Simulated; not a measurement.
# Re: response to strain, part 2 of 2

Re is deformed so: equal xx and yy strain of -1 %. What stress and forces result, by LAPW, PAW and all-electron datasets made for the crystal?

DFT PBE; a database cell (COD). «Crystal datasets» are all-electron PAW datasets made for this crystal.

## (5) All-electron PAW on datasets made for the crystal

Contents of input.yaml:

```yaml
crystal:
  lattice:
    - [2.5768720617, 0.0, 0.0]
    - [-1.2884360308, 2.2316366677, 0.0]
    - [0.0, 0.0, 4.162]
  atoms:
    - { symbol: Re, position: [0.3333333333, 0.6666666667, 0.25] }
    - { symbol: Re, position: [0.6666666667, 0.3333333333, 0.75] }
kpoints:
  mp_grid: { grid: [14, 14, 8] }
scf:
  occupations: { method: fermi_dirac, width: 0.05 }
hamiltonian:
  xc: pbe
  pseudopotentials: { kind: all_electron, datasets: crystal }
output:
  forces: true
  stress: true
  eigenvalues: true
  efg: { contact_densities: true }
```

The run is started by

```bash
$ dft run input.yaml --threads 1 --pin off --max-ram 3072MiB --backend cpu --events-out ev --progress --plain --runs-dir out
```

Log:

```text
hamiltonian.pseudopotentials.datasets: crystal makes datasets for this crystal and solves the spheres of its atoms anew in each pass: cutoff 320.0 eV, the density's 1280.0 eV; for an error of 0.50 meV an atom under PBE, 1.0 meV for the cell; an energy difference from a run of another recipe may be off by several times the error for the cell, under r2SCAN by more, where some 0.1 meV an atom stays at smaller errors; Re in spheres of 1.275 Å, 15 of its electrons in bands, 14 on its site; only band paths and densities of states list, in semicore columns, the levels of the semicore shells that are solved separately: 4f of Re
band count auto-derived: 21 (N_el = 30.0; filled up to band 15; 19 by the electrons, moments and atoms)
Re: output.efg is read without spin–orbit coupling, which moves field gradients at and beside such atoms by some per cent and up to a factor of two; PAW files take it under magnetization.noncollinear and magnetization.spin_orbit
Engine: dft
Pseudopotentials: kind: all_electron
Pseudopotential: Re, paw, valence charge 29, recommended cutoff 320 eV (normal), Koelling and Harmon's equation, gaussian nucleus
Functional definition: PBE
  parameter kappa = 0.804
  parameter beta = 0.06672455060314922
  exchange = pbe_x(kappa = kappa, mu = beta*pi^2/3)
  correlation = pbe_c(beta = beta)
Crystal: 2 atoms, lattice volume = 23.934 Å³
Basis set: ecut = 320 eV, 313 PW (Γ), exchange–correlation on 32×32×50 points (8 copies of the dense FFT grid, shifted against one another)
Bands: 21, of which v1, the nominal top of the filled ones, is band 15 counted from 1 (14 counted from 0)
Symmetry: 24 space group operations
Space group: P63/mmc (ITA 194), of the structure as read, at distance tolerance 2.9e-5 Å
k-points: 120 of 1568
Non-local potential: Re, projectors of the file, l = 0: 2, l = 1: 2, l = 2: 2
PAW form: soft (Blöchl's): semilocal exchange-correlation on the pseudo side does not see the compensation charge
PAW one-centre angular grid: Re, 590 points (default); XC on its mesh's 1795 points in the sphere
Initial density: superposition of atomic densities (neutral atoms: chi_scale 0, normalization atom)
Initial wavefunctions: pseudopotential atomic-orbital guess
Functional: x = pbe(κ = 0.804, μ = 0.2195149727645171), c = pbe(β = 0.06672455060314922)
iter 1 solved again at ethr=7.77e-3 eV; its pass at ethr=1.00e-1 eV (dr2=2.33e0 eV) is discarded
SCF iter   1: F=—  HF=-908304.776727 eV  |F-HF|=—  |Δ(HF+E_count)|=         —  Δρ=1.07e-1  dr2=2.41e0  ethr=7.77e-3  ⟨swp⟩=2.6  Hψ=12915  notcnv=0
preconditioner: auto → none  [metal: Δε(μ)=0.017 eV  Ē_g=10.540 eV  σ=0.050 eV  W_gap=0.08  n_scr=8 (ndim 8)  ℏωp=28.4 eV  f_vac=0.000  D(μ)=1.20/eV (n_scr^D=8)  sad-step TF]
SCF iter   2: F=—  HF=-908304.244115 eV  |F-HF|=—  |Δ(HF+E_count)|=   5.33e-1  Δρ=6.63e-2  dr2=9.06e-1  ethr=7.77e-3  ⟨swp⟩=2.0  Hψ=5040  notcnv=0
iter 3 solved again at ethr=1.18e-4 eV; its pass at ethr=3.02e-3 eV (dr2=3.53e-2 eV) is discarded
SCF iter   3: F=—  HF=-908303.910288 eV  |F-HF|=—  |Δ(HF+E_count)|=   3.34e-1  Δρ=1.40e-2  dr2=3.58e-2  ethr=1.18e-4  ⟨swp⟩=2.0  Hψ=12357  notcnv=0  defer=4
SCF iter   4: F=—  HF=-908303.921855 eV  |F-HF|=—  |Δ(HF+E_count)|=   1.16e-2  Δρ=2.30e-3  dr2=8.56e-4  ethr=1.18e-4  ⟨swp⟩=2.0  Hψ=5043  notcnv=0  defer=1
SCF iter   5: F=—  HF=-908303.923685 eV  |F-HF|=—  |Δ(HF+E_count)|=   1.83e-3  Δρ=8.56e-4  dr2=1.32e-4  ethr=2.85e-6  ⟨swp⟩=2.1  Hψ=4382  notcnv=0  defer=1
SCF iter   6: F=—  HF=-908303.923616 eV  |F-HF|=—  |Δ(HF+E_count)|=   6.92e-5  Δρ=2.21e-4  dr2=9.38e-6  ethr=4.40e-7  ⟨swp⟩=3.0  Hψ=7249  notcnv=0  defer=1
SCF iter   7: F=—  HF=-908303.923602 eV  |F-HF|=—  |Δ(HF+E_count)|=   1.38e-5  Δρ=3.59e-5  dr2=2.10e-7  ethr=3.13e-8  ⟨swp⟩=3.0  Hψ=5795  notcnv=0
SCF iter   8: F=-908303.923602 eV  HF=-908303.923602 eV  |F-HF|=6.98e-9  |Δ(HF+E_count)|=   3.36e-7  Δρ=2.26e-6  dr2=8.06e-10  ethr=7.00e-10  ⟨swp⟩=3.0  Hψ=5951  notcnv=0
SCF 1 converged in 8 iterations: F = -908303.923613 eV  dr2 = 8.06e-10
  Residual-converged pass: ⟨swp⟩=2.1  Hψ=4103  notcnv=0  max |occ|·‖R‖ = 5.2e-6 eV (tolerance 5.3e-6 eV)  dr2=7.80e-10  dr2_onsite=7.24e-9  max |Δocc| = 2.1e-10
SCF converged after 8 iterations
Free energy (F): -908303.923613 eV
Harris-Foulkes:  -908303.923613 eV  (|F-HF|=6.98e-9)
Internal energy: -908303.913556 eV  (E = F + TS)
E sigma→0 (E₀):  -908303.918584 eV
Entropy (-TS):   -0.010056 eV (-5.028 meV/atom)
Past the cutoff: the bands carry plane waves up to 1.75 times it, of which those up to 1.5 times it add -0.000291 eV an atom, each by itself; the spheres take 0.000212 eV an atom off the energy for waves past 1.75 times it
By the cutoff:   a pressure is off by up to 0.008 GPa (1.2 times the spheres' own share and the shells' term, over an atom's volume, and 0.004 GPa: a bound that held against runs at twice the plane waves)
Past the cutoffs: a stress includes 0.0045 GPa for waves and charges beyond them, in addition to the slope of what the spheres take
In the spheres:  the bands' charges fall short by 2.0e-7 e at most (sound up to 1e-3), those of shells solved beside the bands by 2.2e-6 e (sound up to 5e-4)
Fermi energy:    38.706381 eV
--- Per-component energies (eV) ---
  The terms above E_closure are by the made datasets' own strengths, without shells solved beside the bands.
--- Forces (eV/Å), atoms counted from 1 ---
  atom   1  Re     0.00000000    -0.00000000     0.00000000
  atom   2  Re    -0.00000000     0.00000000     0.00000000
  max |Σ_I F_I| component: 1.85e-17 eV/Å
--- Stress (GPa, compression-positive) ---
      130.861516      -0.000000       0.000000
       -0.000000     130.861516       0.000000
        0.000000       0.000000     130.718951
  P = ⅓ Tr σ = 130.8140 GPa (1308.140 kbar)
  It holds what live shells' own plane waves past their cutoff add
--- PAW observables at the nuclei: V_zz in 10²¹ V/m², potentials from the cell's mean, atoms counted from 1 ---
  atom   1  Re V_zz =    -6.905893   η = 0.0000   by run symmetry: allowed
            electrostatic potential = -15152.518359 V   contact ρ = 9538726.355319 e/Å³
  atom   2  Re V_zz =    -6.905893   η = 0.0000   by run symmetry: allowed
            electrostatic potential = -15152.518359 V   contact ρ = 9538726.355319 e/Å³
--- Band table (eV; the first three rows and the last of 120) ---
  k-point 0: bands = ["-41.0693", "-40.7648", "-4.3051", "-2.2350", "-2.2350", "-1.9014", "-1.9014", "-1.8633", "27.5522", "30.4650", "36.4642", "36.4642", "36.4957", "37.6186", "37.6186", "38.8511", "38.8511", "40.0917", "43.0510"]
  k-point 1: bands = ["-41.0579", "-40.7766", "-4.2213", "-2.2225", "-2.2225", "-1.9675", "-1.9143", "-1.9143", "27.7965", "30.5216", "36.3502", "36.3502", "36.3515", "37.4575", "37.4575", "39.1997", "39.1997", "39.4603", "43.1112"]
  k-point 2: bands = ["-41.0255", "-40.8102", "-3.9793", "-2.2582", "-2.1869", "-2.1869", "-1.9510", "-1.9510", "28.4761", "30.6428", "35.9977", "36.1831", "36.1831", "37.0722", "37.0722", "38.0383", "40.0400", "40.0400", "43.1302"]
  k-point 119: bands = ["-40.7100", "-40.7100", "-3.8448", "-3.8448", "-3.2691", "-3.2691", "-2.2991", "-2.2991", "32.6364", "32.6364", "34.0589", "34.0589", "36.1981", "36.1981", "38.7168", "38.7168", "43.1630", "43.1630", "50.4776"]
```

Run time: 26 s. Hardware: 1 thread of Intel Xeon Platinum 8488C (Sapphire Rapids), shared host; peak memory 0.94 GiB.

In short: pressure 130.81 GPa; no gap; Vzz Re1 -6.91 (η = 0.00) (10²¹ V/m²).

## (6) Stress and forces compared

Stress (GPa, compression positive):

| method | xx | yy | zz | yz | xz | xy |
| --- | --- | --- | --- | --- | --- | --- |
| LAPW | 130.86 | 130.86 | 130.72 | 0.00 | 0.00 | 0.00 |
| PAW | 131.28 | 131.28 | 131.16 | 0.00 | 0.00 | 0.00 |
| crystal datasets | 130.86 | 130.86 | 130.72 | 0.00 | 0.00 | 0.00 |

| method | pressure (GPa) | Vzz Re1 (10²¹ V/m²) | SCF cycles, all passes |
| --- | --- | --- | --- |
| LAPW | 130.81 | – | 8 |
| PAW | 131.24 | -7.08 | 6 |
| crystal datasets | 130.81 | -6.91 | 8 |

## (7) Outcome

The summary covers parts 1 to 2.

```
                                 quantity                                                 value
                                 pressure  LAPW 130.81, PAW 131.24, crystal datasets 130.81 GPa
largest shear or deviatoric stress (LAPW)                                              0.09 GPa
```

**Reading.** The largest part of the stress beyond the pressure is 0.09 GPa in size, in the zz component; the atoms are carried along and not relaxed. No run of the undeformed cell stands beside it, so the pressure holds what the given cell had before the change. PAW: stress within 0.44 GPa of LAPW. Crystal datasets: stress within 0.01 GPa of LAPW. Spin-orbit coupling is left out, though the cell holds Re; in elements this heavy it can shift bands and gaps by tenths of an eV.
